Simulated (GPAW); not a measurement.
Runs of GPAW 26.7.0 on Ti3Se. It takes space group P-6m2 (No. 187, hexagonal). The conventional cell has a = 3.197 Å, b = 3.197 Å, c = 7.943 Å, α = 90.00°, β = 90.00°, γ = 120.00°. Around Se (site symmetry -6m2) lie 6 Ti at 2.58 Å. Around Ti (site symmetry -6m2) lie 12 Ti at 2.85 to 3.20 Å. Around Ti (site symmetry 3m) lie 3 Se at 2.58 Å and 3 Ti at 2.85 Å. The cell comes from a database or a generator and needn't be the stable form of this composition.

```tsv
task	level	potentials or basis	U	cell	k mesh	cutoff (eV)	maxiter	band path	band points	optimizer	fmax	mesh quality	gap on the mesh (eV)	pressure (GPa)	relaxed volume (Å³/atom)	largest force (eV/Å)
band structure	LDA	the program's PAW data sets (release 1.2.1) made for this functional, pw	-	as given	6 × 6 × 3	600	150	GMKGALHA,LM,KH	60	-	-	coarse	-	(b)	-	0.10
band structure	PBEsol	PAW data sets generated in the run's folder for this functional, pw	-	as given	6 × 6 × 3	600	150	GMKGALHA,LM,KH	60	-	-	coarse	-	-4.7	-	0.09
relaxation of cell and atoms	PBEsol	PAW data sets generated in the run's folder for this functional, pw	-	relaxed	6 × 6 × 3	600	150	-	-	BFGS	0.02 eV/Å	coarse	none	-0.1	16.89	-
band structure	PBE	GPAW PAW data sets (gpaw-data 1.2.1), pw	-	as given	6 × 6 × 3	600	150	GMKGALHA,LM,KH	60	-	-	coarse	-	(a)	-	0.02
single point	LDA	the program's PAW data sets (release 1.2.1) made for this functional, pw	-	as given	8 × 8 × 3	450	120	-	-	-	-	not flagged	none	-8.0	-	0.10
single point	PBE	GPAW PAW data sets (gpaw-data 1.2.1), pw	-	as given	8 × 8 × 3	450	120	-	-	-	-	not flagged	none	0.0	-	0.02
band structure	PBEsol	PAW data sets generated in the run's folder for this functional, pw	-	as given	7 × 7 × 3	600	150	GMKGALHA,LM,KH	60	-	-	not flagged	-	-4.6	-	0.11
relaxation of cell and atoms	PBEsol+D4	PAW data sets generated in the run's folder for this functional, pw	-	relaxed	6 × 6 × 3	600	150	-	-	BFGS	0.02 eV/Å	coarse	none	0.0	16.67	0.01
relaxation of cell and atoms	PBEsol+D3(BJ)+ATM	PAW data sets generated in the run's folder for this functional, pw	-	relaxed	6 × 6 × 3	600	150	-	-	BFGS	0.02 eV/Å	coarse	none	0.1	16.23	-
band structure	PBEsol+U	PAW data sets generated in the run's folder for this functional, pw	Ti d U = 6 eV	as given	7 × 7 × 3	600	150	GMKGALHA,LM,KH	60	-	-	not flagged	-	2.3	-	0.24
relaxation of cell and atoms	PBEsol+D3	PAW data sets generated in the run's folder for this functional, pw	-	relaxed	6 × 6 × 3	600	150	-	-	BFGS	0.02 eV/Å	coarse	none	0.1	16.41	-
```

Alike in all rows: no spin polarisation; smearing fermi-dirac 0.05 eV.

Q: Fill in the values left out.

A: (a) -0.2; (b) -8.2.

Caveats: some runs use coarse meshes; the real-space grid changes only in steps as the cell moves (some runs); pairwise dispersion overbinds metals, which lowers pressure and volume (some runs); the cutoff is short for stress and forces, so pressures can be off by a GPa or more (some runs); U without spin polarisation on a metal has little footing (some runs).

A k mesh can miss the band edges, and the runs leave out spin-orbit coupling on Se.

A gap of «none» marks a metal or a gap under the smearing width.

Not every run made on this cell is shown here.

Cost: 11 timed runs behind this (inputs of 4 atoms) took 20 s to 5.1 min of wall time each (median 2.4 min), on one thread of various Arm Neoverse and Intel Xeon processors. Of these: LDA single point, 20 s; LDA band structure, 92 s; PBE band structure, 1.8 min; PBEsol cell relaxation, 2.4 min; PBEsol+U band structure, 3.4 min; PBEsol+D4 cell relaxation, 5.1 min. This isn't a like-for-like benchmark. The hosts were shared with other jobs.
